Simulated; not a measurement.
# C3H12BNO: single points with varied inputs

How do the results and run time of C3H12BNO respond when the settings are drawn wide?

Method: the settings change from run to run; program: unnamed code, Gaussian basis.

1 further run of the same task is left out (it didn't finish). Runs told in other sessions of the task aren't counted.

## 1. The molecule

An earlier PBE0-D4 in a triple-zeta def2 set relaxation fixed the geometry.

SMILES `CO[B-](C)(C)[NH3+]`, 18 atoms, charge 0, spin multiplicity 1.

Atoms are counted from 1 here; the program's logs count them from 0.

Bond lengths: C1–O2 1.392 Å, C1–H7 1.094 Å, C1–H8 1.098 Å, C1–H9 1.105 Å, O2–B3 1.441 Å, B3–C4 1.612 Å, B3–C5 1.606 Å, B3–N6 1.724 Å, C4–H10 1.095 Å, C4–H11 1.096 Å, C4–H12 1.097 Å, C5–H13 1.097 Å, C5–H14 1.097 Å, C5–H15 1.094 Å, N6–H16 1.014 Å, N6–H17 1.015 Å, N6–H18 1.015 Å. Angles: O2–C1–H7 108.7°, O2–C1–H8 112.5°, O2–C1–H9 113.2°, H7–C1–H8 108.1°, H7–C1–H9 107.1°, H8–C1–H9 107.0°, C1–O2–B3 120.0°, O2–B3–C4 117.4°, O2–B3–C5 110.4°, O2–B3–N6 102.8°, C4–B3–C5 115.6°, C4–B3–N6 104.6°, C5–B3–N6 104.0°, B3–C4–H10 109.9°, B3–C4–H11 112.0°, B3–C4–H12 114.7°, H10–C4–H11 106.2°, H10–C4–H12 106.4° and more.

## 2. B2GP-PLYP/aug-pcseg-2

Set apart from the defaults: charge -1, multiplicity 2, atoms shaken by 0.15 Å.

Input file in.yaml:

```yaml
crystal:
  periodic: [false, false, false]
  atoms:
    - {symbol: C, position_ang: [1.702609, -0.693251, 1.155534]}
    - {symbol: O, position_ang: [1.205042, 0.421510, 0.909908]}
    - {symbol: B, position_ang: [0.145145, 0.336515, -0.157913]}
    - {symbol: C, position_ang: [0.016133, -0.869715, -1.342740]}
    - {symbol: C, position_ang: [-0.483712, 1.598427, -0.766090]}
    - {symbol: N, position_ang: [-1.416689, 0.151073, 0.491516]}
    - {symbol: H, position_ang: [2.469576, -0.369613, 2.333265]}
    - {symbol: H, position_ang: [2.305611, -1.056297, 0.484451]}
    - {symbol: H, position_ang: [0.935966, -1.499554, 1.853523]}
    - {symbol: H, position_ang: [1.044904, -1.063948, -1.877869]}
    - {symbol: H, position_ang: [-0.689827, -0.917140, -2.151738]}
    - {symbol: H, position_ang: [-0.081388, -1.829110, -0.872147]}
    - {symbol: H, position_ang: [-0.469895, 2.400218, 0.164946]}
    - {symbol: H, position_ang: [-1.277682, 1.905175, -1.255643]}
    - {symbol: H, position_ang: [0.299118, 2.268432, -1.616462]}
    - {symbol: H, position_ang: [-2.230871, -0.074191, 0.326817]}
    - {symbol: H, position_ang: [-1.624342, 0.522498, 1.173387]}
    - {symbol: H, position_ang: [-1.241033, -0.790075, 1.363006]}
basis:
  gaussian: {orbitals: aug-pcseg-2}
total_charge: -1
magnetization: {spin_polarized: true, initial_magnetization: 1}
hamiltonian: {xc: {name: B2GP-PLYP}}
```

The run is started by

```console
$ dft run in.yaml --threads 4 --pin off --events-out ev --progress --plain --max-ram 11315MiB
```

Output:

```text
Functional definition: B2GP-PLYP
  name "B2GP-PLYP"
  cite "Karton, Tarnopolsky, Lamère, Schatz & Martin, J. Phys. Chem. A 112, 12868 (2008) doi:10.1021/jp801805p"
  cite "Becke, Phys. Rev. A 38, 3098 (1988) doi:10.1103/PhysRevA.38.3098"
  cite "Lee, Yang & Parr, Phys. Rev. B 37, 785 (1988) doi:10.1103/PhysRevB.37.785"
  parameter a = 0.65
  parameter c = 0.36
  exchange = (1 - a)*b88_x + a*exact_x
  correlation = (1 - c)*lyp_c + c*(mp2_os + mp2_ss)
3257 factors; integrals over basis functions are off by at most 1.1e-3 eV
mean field evaluation 1: about -7485.7928 eV, gradient 4.1e1 eV
mean field evaluation 2: about -7485.9301 eV, gradient 4.1e1 eV
mean field evaluation 4: about -7493.8652 eV, gradient 5.0e0 eV
mean field evaluation 8: about -7494.1070 eV, gradient 4.7e-1 eV
mean field evaluation 16: about -7494.1216 eV, gradient 2.7e-2 eV
mean field evaluation 32: about -7494.1216 eV, gradient 1.7e-4 eV
mean field evaluation 64: about -7485.7777 eV, gradient 3.9e1 eV
mean field -7494.12162602 eV, -275.4038900582 hartree, gradient 6.9e-6 eV, S^2 0.750669; 6 other end points of the search recorded, 0 dependent functions left out
6 core orbitals not correlated: weight in the atoms' cores, before any rotation towards them, 1.000 or more for the frozen orbitals, at most 0.000 for the correlated occupied ones
reference -7494.12175060 eV, -275.4038946362 hartree; 20, 19 occupied and 526, 527 virtual orbitals, 3257 factors
second order -36.19187733 eV of doubles, -0.00000000 eV of singles
Total energy: -7507.15082643 eV, -275.8827043418 hartree
```

It took 79 s on 4 threads of AMD EPYC 9R45, shared host; peak memory 5.2 GiB.

⟨S²⟩ 0.751.

## 3. r2SCANh/cc-pVTZ-DK

Set apart from the defaults: D4 dispersion, relativity set to scalar, high accuracy.

Input file in.yaml:

```yaml
crystal:
  periodic: [false, false, false]
  atoms:
    - {symbol: C, position_ang: [1.664080, -0.642943, 1.259760]}
    - {symbol: O, position_ang: [0.950609, 0.464269, 0.810443]}
    - {symbol: B, position_ang: [-0.074680, 0.303795, -0.189584]}
    - {symbol: C, position_ang: [0.093523, -0.909813, -1.237484]}
    - {symbol: C, position_ang: [-0.461322, 1.725378, -0.829603]}
    - {symbol: N, position_ang: [-1.458014, -0.120743, 0.747035]}
    - {symbol: H, position_ang: [2.365098, -0.317635, 2.033545]}
    - {symbol: H, position_ang: [2.239870, -1.125649, 0.459476]}
    - {symbol: H, position_ang: [1.022132, -1.421234, 1.709888]}
    - {symbol: H, position_ang: [0.991647, -0.755963, -1.844831]}
    - {symbol: H, position_ang: [-0.744884, -0.964838, -1.941210]}
    - {symbol: H, position_ang: [0.195351, -1.901345, -0.778978]}
    - {symbol: H, position_ang: [-0.597128, 2.503346, -0.068492]}
    - {symbol: H, position_ang: [-1.367019, 1.697938, -1.447523]}
    - {symbol: H, position_ang: [0.348603, 2.068630, -1.480341]}
    - {symbol: H, position_ang: [-2.292841, -0.206219, 0.177480]}
    - {symbol: H, position_ang: [-1.601476, 0.611477, 1.435141]}
    - {symbol: H, position_ang: [-1.310949, -0.997252, 1.237078]}
basis:
  gaussian: {orbitals: cc-pVTZ-DK}
hamiltonian: {xc: {name: r2SCANh}, dispersion: d4, pseudopotentials: {relativity: scalar}}
accuracy: high
output: {forces: true}
```

Launched as before.

Output, cut to the lines that bear on the results:

```text
Functional definition: r2SCANh
  name "r2SCANh"
  cite "Bursch, Neugebauer, Ehlert & Grimme, J. Chem. Phys. 156, 134105 (2022) doi:10.1063/5.0086040"
  cite "Furness, Kaplan, Ning, Perdew & Sun, J. Phys. Chem. Lett. 11, 8208 (2020) doi:10.1021/acs.jpclett.0c02405"
  cite "Furness, Kaplan, Ning, Perdew & Sun, J. Phys. Chem. Lett. 11, 9248 (2020) doi:10.1021/acs.jpclett.0c03077"
  parent r2scan
[...]
6478 factors; integrals over basis functions are off by at most 1.9e-8 eV
[...]
mean field -7523.77080362 eV, -276.4934772381 hartree, gradient 5.0e-8 eV, S^2 0.000000; 0 other end points of the search recorded, 0 dependent functions left out
[...]
reference -7523.77080465 eV, -276.4934772758 hartree; 25, 25 occupied and 323, 323 virtual orbitals, 6478 factors
Total energy: -7523.87341406 eV, -276.4972481022 hartree
Relativity: scalar
[...]
Atom 8 at     1.022132    -1.421234     1.709888 Å, force     0.026573     0.037663    -0.031471 eV/Å
Atom 9 at     0.991647    -0.755963    -1.844831 Å, force    -0.064327    -0.017390     0.043000 eV/Å
Atom 10 at    -0.744884    -0.964838    -1.941210 Å, force     0.059485     0.001462     0.048927 eV/Å
Atom 11 at     0.195351    -1.901345    -0.778978 Å, force    -0.006970     0.067945    -0.032546 eV/Å
Atom 12 at    -0.597128     2.503346    -0.068492 Å, force     0.008753    -0.051914    -0.053769 eV/Å
Atom 13 at    -1.367019     1.697938    -1.447523 Å, force     0.064820     0.005656     0.045675 eV/Å
Atom 14 at     0.348603     2.068630    -1.480341 Å, force    -0.061923    -0.019539     0.047074 eV/Å
Atom 15 at    -2.292841    -0.206219     0.177480 Å, force     0.062551     0.003686     0.064735 eV/Å
Atom 16 at    -1.601476     0.611477     1.435141 Å, force    -0.003772    -0.074094    -0.051401 eV/Å
Atom 17 at    -1.310949    -0.997252     1.237078 Å, force    -0.029591     0.076199    -0.034709 eV/Å
Dipole moment:    -0.756023    -0.392736     0.439188 e Å
```

Wall time 20 s (4 threads of AMD EPYC 9R45, shared host); peak memory 4.6 GiB.

Largest force 0.230 eV/Å, dipole 4.60 D.

## 4. CAM-B3LYP/def2-TZVPD

This run has charge -1, multiplicity 2, high accuracy.

in.yaml: that of step 3 with these lines changed.

```diff
@@ -22,4 +22,6 @@
 basis:
-  gaussian: {orbitals: cc-pVTZ-DK}
-hamiltonian: {xc: {name: r2SCANh}, dispersion: d4, pseudopotentials: {relativity: scalar}}
+  gaussian: {orbitals: def2-TZVPD}
+total_charge: -1
+magnetization: {spin_polarized: true, initial_magnetization: 1}
+hamiltonian: {xc: {name: CAM-B3LYP}}
 accuracy: high
```

Launched as before.

Output, cut to the lines that bear on the results:

```text
Functional definition: CAM-B3LYP
  name "CAM-B3LYP"
  cite "Yanai, Tew & Handy, Chem. Phys. Lett. 393, 51 (2004) doi:10.1016/j.cplett.2004.06.011"
  cite "Iikura, Tsuneda, Yanai & Hirao, J. Chem. Phys. 115, 3540 (2001) doi:10.1063/1.1383587"
  cite "Becke, Phys. Rev. A 38, 3098 (1988) doi:10.1103/PhysRevA.38.3098"
  cite "Lee, Yang & Parr, Phys. Rev. B 37, 785 (1988) doi:10.1103/PhysRevB.37.785"
  cite "Vosko, Wilk & Nusair, Can. J. Phys. 58, 1200 (1980) doi:10.1139/p80-159"
[...]
  # Exact exchange under (alpha + beta erf(omega r))/r, Becke's under what is left of 1/r.
[...]
5562 factors; integrals over basis functions are off by at most 3.9e-9 eV
878 factors; integrals over basis functions are off by at most 2.4e-9 eV
[...]
mean field -7520.75364781 eV, -276.3825988071 hartree, gradient 5.1e-8 eV, S^2 0.750213; 2 other end points of the search recorded, 0 dependent functions left out
[...]
Atom 8 at     1.022132    -1.421234     1.709888 Å, force     0.028721     0.102124    -0.052555 eV/Å
Atom 9 at     0.991647    -0.755963    -1.844831 Å, force     0.097810     0.026331    -0.053728 eV/Å
Atom 10 at    -0.744884    -0.964838    -1.941210 Å, force    -0.000984     0.024360     0.100845 eV/Å
Atom 11 at     0.195351    -1.901345    -0.778978 Å, force    -0.070947     0.097224     0.002631 eV/Å
Atom 12 at    -0.597128     2.503346    -0.068492 Å, force    -0.029511    -0.088612    -0.004505 eV/Å
Atom 13 at    -1.367019     1.697938    -1.447523 Å, force     0.039592    -0.044379     0.095517 eV/Å
Atom 14 at     0.348603     2.068630    -1.480341 Å, force     0.092546     0.017723    -0.055688 eV/Å
Atom 15 at    -2.292841    -0.206219     0.177480 Å, force    -0.383885    -0.086214    -0.108016 eV/Å
Atom 16 at    -1.601476     0.611477     1.435141 Å, force    -0.131682     0.138301     0.267997 eV/Å
Atom 17 at    -1.310949    -0.997252     1.237078 Å, force    -0.115288    -0.288324     0.212724 eV/Å
Dipole moment:     0.915575    -0.061334    -0.123733 e Å
```

Wall time 27 s (4 threads of AMD EPYC 9R45, shared host); peak memory 5.1 GiB.

Largest force 1.210 eV/Å, ⟨S²⟩ 0.750.

## 5. PBE-QIDH/aug-cc-pVDZ

Set apart from the defaults: density fitting with cc-pVTZ-jkfit.

in.yaml: that of step 4 with these lines changed.

```diff
@@ -22,7 +22,3 @@
 basis:
-  gaussian: {orbitals: def2-TZVPD}
-total_charge: -1
-magnetization: {spin_polarized: true, initial_magnetization: 1}
-hamiltonian: {xc: {name: CAM-B3LYP}}
-accuracy: high
-output: {forces: true}
+  gaussian: {orbitals: aug-cc-pVDZ, fitting: {mean_field: cc-pVTZ-jkfit}}
+hamiltonian: {xc: {name: PBE-QIDH}}
```

The command is unchanged.

Output, cut to the lines that bear on the results:

```text
Functional definition: PBE-QIDH
  name "PBE-QIDH"
  cite "Brémond, Sancho-García, Pérez-Jiménez & Adamo, J. Chem. Phys. 141, 031101 (2014) doi:10.1063/1.4890314"
  cite "Perdew, Burke & Ernzerhof, Phys. Rev. Lett. 77, 3865 (1996) doi:10.1103/PhysRevLett.77.3865"
[...]
834 factors; integrals over basis functions are off by at most 1.7e-1 eV
[...]
mean field -7501.67851983 eV, -275.6816007834 hartree, gradient 8.1e-6 eV, S^2 0.000000; 0 other end points of the search recorded, 0 dependent functions left out
6 core orbitals not correlated: weight in the atoms' cores, before any rotation towards them, 1.000 or more for the frozen orbitals, at most 0.000 for the correlated occupied ones
reference -7501.67854784 eV, -275.6816018128 hartree; 19, 19 occupied and 221, 221 virtual orbitals, 834 factors
second order -29.30032956 eV of doubles, -0.00000000 eV of singles
Total energy: -7511.44532436 eV, -276.0405242297 hartree
```

Run time: 1.9 s. Hardware: 4 threads of AMD EPYC 9R45, shared host.

## 6. SPW92/6-31G*

Set apart from the defaults: unrestricted orbitals, high accuracy.

in.yaml: that of step 5 with these lines changed.

```diff
@@ -22,3 +22,6 @@
 basis:
-  gaussian: {orbitals: aug-cc-pVDZ, fitting: {mean_field: cc-pVTZ-jkfit}}
-hamiltonian: {xc: {name: PBE-QIDH}}
+  gaussian: {orbitals: "6-31G*"}
+magnetization: {spin_polarized: true, initial_magnetization: 0}
+hamiltonian: {xc: {name: SPW92}}
+accuracy: high
+output: {forces: true}
```

The command is unchanged.

Output, cut to the lines that bear on the results:

```text
Functional definition: SPW92
  name "SPW92"
  cite "Dirac, Proc. Camb. Phil. Soc. 26, 376 (1930) doi:10.1017/S0305004100016108"
  cite "Slater, Phys. Rev. 81, 385 (1951) doi:10.1103/PhysRev.81.385"
  cite "Perdew & Wang, Phys. Rev. B 45, 13244 (1992) doi:10.1103/PhysRevB.45.13244"
[...]
2839 factors; integrals over basis functions are off by at most 3.5e-9 eV
[...]
mean field -7455.11862003 eV, -273.9705560252 hartree, gradient 3.3e-8 eV, S^2 0.000000; 0 other end points of the search recorded, 0 dependent functions left out
[...]
reference -7455.11862301 eV, -273.9705561347 hartree; 25, 25 occupied and 89, 89 virtual orbitals, 2839 factors
Total energy: -7455.11862301 eV, -273.9705561347 hartree
Atom 0 at     1.664080    -0.642943     1.259760 Å, force    -0.465050     0.558587    -0.294888 eV/Å
[...]
Atom 8 at     1.022132    -1.421234     1.709888 Å, force    -0.262912    -0.389309     0.188814 eV/Å
Atom 9 at     0.991647    -0.755963    -1.844831 Å, force     0.336724     0.075040    -0.207264 eV/Å
Atom 10 at    -0.744884    -0.964838    -1.941210 Å, force    -0.302287    -0.016968    -0.267124 eV/Å
Atom 11 at     0.195351    -1.901345    -0.778978 Å, force     0.064132    -0.380495     0.194891 eV/Å
Atom 12 at    -0.597128     2.503346    -0.068492 Å, force    -0.036082     0.286292     0.285149 eV/Å
Atom 13 at    -1.367019     1.697938    -1.447523 Å, force    -0.325141    -0.020866    -0.226772 eV/Å
Atom 14 at     0.348603     2.068630    -1.480341 Å, force     0.303342     0.103740    -0.229621 eV/Å
Atom 15 at    -2.292841    -0.206219     0.177480 Å, force    -0.536937    -0.050618    -0.417100 eV/Å
Atom 16 at    -1.601476     0.611477     1.435141 Å, force    -0.043057     0.507170     0.443774 eV/Å
Atom 17 at    -1.310949    -0.997252     1.237078 Å, force     0.156204    -0.606508     0.321368 eV/Å
Dipole moment:    -0.772543    -0.391289     0.450794 e Å
```

Wall time 2.1 s (4 threads of AMD EPYC 9R45, shared host).

Largest force 0.885 eV/Å, dipole 4.69 D, ⟨S²⟩ 0.000.

## 7. PBEsol/x2c-TZVPPall

Set apart from the defaults: charge +1, multiplicity 2, high accuracy.

in.yaml: that of step 6 with these lines changed.

```diff
@@ -22,5 +22,6 @@
 basis:
-  gaussian: {orbitals: "6-31G*"}
-magnetization: {spin_polarized: true, initial_magnetization: 0}
-hamiltonian: {xc: {name: SPW92}}
+  gaussian: {orbitals: x2c-TZVPPall}
+total_charge: 1
+magnetization: {spin_polarized: true, initial_magnetization: 1}
+hamiltonian: {xc: {name: PBEsol}}
 accuracy: high
```

The command is unchanged.

Output, cut to the lines that bear on the results:

```text
Functional definition: PBEsol
  name "PBEsol"
  cite "Perdew et al., Phys. Rev. Lett. 100, 136406 (2008) doi:10.1103/PhysRevLett.100.136406"
  cite "Perdew, Burke & Ernzerhof, Phys. Rev. Lett. 77, 3865 (1996) doi:10.1103/PhysRevLett.77.3865"
  parent pbesol
[...]
6523 factors; integrals over basis functions are off by at most 3.2e-8 eV
[...]
mean field -7479.21691582 eV, -274.8561520609 hartree, gradient 1.7e-8 eV, S^2 0.751714; 6 other end points of the search recorded, 0 dependent functions left out
[...]
reference -7479.21692047 eV, -274.8561522321 hartree; 25, 24 occupied and 329, 330 virtual orbitals, 6523 factors
Total energy: -7479.21692047 eV, -274.8561522321 hartree
Relativity: scalar
Atom 0 at     1.664080    -0.642943     1.259760 Å, force    -0.337495     0.260596     1.632209 eV/Å
[...]
Atom 8 at     1.022132    -1.421234     1.709888 Å, force    -0.171873    -0.261476    -0.149359 eV/Å
Atom 9 at     0.991647    -0.755963    -1.844831 Å, force     0.253714     0.326086    -0.045882 eV/Å
Atom 10 at    -0.744884    -0.964838    -1.941210 Å, force    -0.260127     0.304827     0.035810 eV/Å
Atom 11 at     0.195351    -1.901345    -0.778978 Å, force    -0.013253    -0.056148     0.592349 eV/Å
Atom 12 at    -0.597128     2.503346    -0.068492 Å, force    -0.055937     0.078664     0.373479 eV/Å
Atom 13 at    -1.367019     1.697938    -1.447523 Å, force    -0.141235     0.021980    -0.106393 eV/Å
Atom 14 at     0.348603     2.068630    -1.480341 Å, force     0.182680     0.091781    -0.188455 eV/Å
Atom 15 at    -2.292841    -0.206219     0.177480 Å, force    -0.398601    -0.007134    -0.376297 eV/Å
Atom 16 at    -1.601476     0.611477     1.435141 Å, force    -0.149817     0.410444     0.329175 eV/Å
Atom 17 at    -1.310949    -0.997252     1.237078 Å, force    -0.140193    -0.504547     0.333180 eV/Å
Dipole moment:    -0.479019    -0.561176     0.406336 e Å
```

It took 27 s on 4 threads of AMD EPYC 9R45, shared host; peak memory 4.8 GiB.

Largest force 2.985 eV/Å, ⟨S²⟩ 0.752.

## 8. HF/pcseg-2

This run has multiplicity 3, atoms shaken by 0.03 Å.

Input file in.yaml:

```yaml
crystal:
  periodic: [false, false, false]
  atoms:
    - {symbol: C, position_ang: [1.611674, -0.702286, 1.309067]}
    - {symbol: O, position_ang: [0.929979, 0.505040, 0.832245]}
    - {symbol: B, position_ang: [-0.088978, 0.292814, -0.155645]}
    - {symbol: C, position_ang: [0.096252, -0.931879, -1.271175]}
    - {symbol: C, position_ang: [-0.510160, 1.777836, -0.844828]}
    - {symbol: N, position_ang: [-1.526257, -0.160850, 0.744626]}
    - {symbol: H, position_ang: [2.371969, -0.294959, 2.063411]}
    - {symbol: H, position_ang: [2.248346, -1.151303, 0.415704]}
    - {symbol: H, position_ang: [1.013149, -1.428859, 1.670415]}
    - {symbol: H, position_ang: [0.953435, -0.746418, -1.874736]}
    - {symbol: H, position_ang: [-0.738304, -0.976260, -1.988809]}
    - {symbol: H, position_ang: [0.216971, -1.864268, -0.799666]}
    - {symbol: H, position_ang: [-0.588090, 2.509910, -0.048036]}
    - {symbol: H, position_ang: [-1.377488, 1.721434, -1.435169]}
    - {symbol: H, position_ang: [0.292291, 2.092620, -1.494060]}
    - {symbol: H, position_ang: [-2.245949, -0.211178, 0.174286]}
    - {symbol: H, position_ang: [-1.551098, 0.618178, 1.454128]}
    - {symbol: H, position_ang: [-1.337261, -0.981401, 1.263564]}
basis:
  gaussian: {orbitals: pcseg-2}
magnetization: {spin_polarized: true, initial_magnetization: 2}
hamiltonian: {xc: {name: HF}}
output: {forces: true}
```

Launched as before.

Output, cut to the lines that bear on the results:

```text
Functional definition: HF
  name "HF"
  cite "Fock, Z. Phys. 61, 126 (1930) doi:10.1007/BF01340294"
  parent pbe
[...]
1960 factors; their error is unknown
[...]
mean field -7469.13190229 eV, -274.4855346498 hartree, gradient 8.1e-6 eV, S^2 2.015610; 6 other end points of the search recorded, 0 dependent functions left out
[...]
reference -7469.13190229 eV, -274.4855346498 hartree; 26, 24 occupied and 322, 324 virtual orbitals, 1960 factors
Total energy: -7469.13190229 eV, -274.4855346498 hartree
Atom 0 at     1.611674    -0.702286     1.309067 Å, force     6.152188     2.966333    -1.356788 eV/Å
Atom 1 at     0.929979     0.505040     0.832245 Å, force     2.052330    -2.213322     1.375014 eV/Å
Atom 2 at    -0.088978     0.292814    -0.155645 Å, force    -5.459208     0.317128    -3.878525 eV/Å
[...]
Atom 8 at     1.013149    -1.428859     1.670415 Å, force    -2.441684    -1.707325     1.152927 eV/Å
Atom 9 at     0.953435    -0.746418    -1.874736 Å, force     0.830821     0.061029    -0.459750 eV/Å
Atom 10 at    -0.738304    -0.976260    -1.988809 Å, force     0.171289     0.135459     0.791690 eV/Å
Atom 11 at     0.216971    -1.864268    -0.799666 Å, force    -0.045325    -1.226255     0.264421 eV/Å
Atom 12 at    -0.588090     2.509910    -0.048036 Å, force    -0.352051     0.245095    -0.218718 eV/Å
Atom 13 at    -1.377488     1.721434    -1.435169 Å, force    -1.155057    -0.029228    -0.428116 eV/Å
Atom 14 at     0.292291     2.092620    -1.494060 Å, force     0.227107     0.203594    -0.193922 eV/Å
Atom 15 at    -2.245949    -0.211178     0.174286 Å, force    -4.299909    -0.256770    -3.019678 eV/Å
Atom 16 at    -1.551098     0.618178     1.454128 Å, force    -1.003686    -1.292731    -0.894834 eV/Å
Atom 17 at    -1.337261    -0.981401     1.263564 Å, force    -0.458944    -1.354769     0.709345 eV/Å
Dipole moment:     0.695473     0.123658    -0.326020 e Å
```

Wall time 35 s (4 threads of AMD EPYC 9R45, shared host); peak memory 2 GiB.

Largest force 8.587 eV/Å, dipole 3.74 D, ⟨S²⟩ 2.016.

(Part 1 of 2 ends here.)
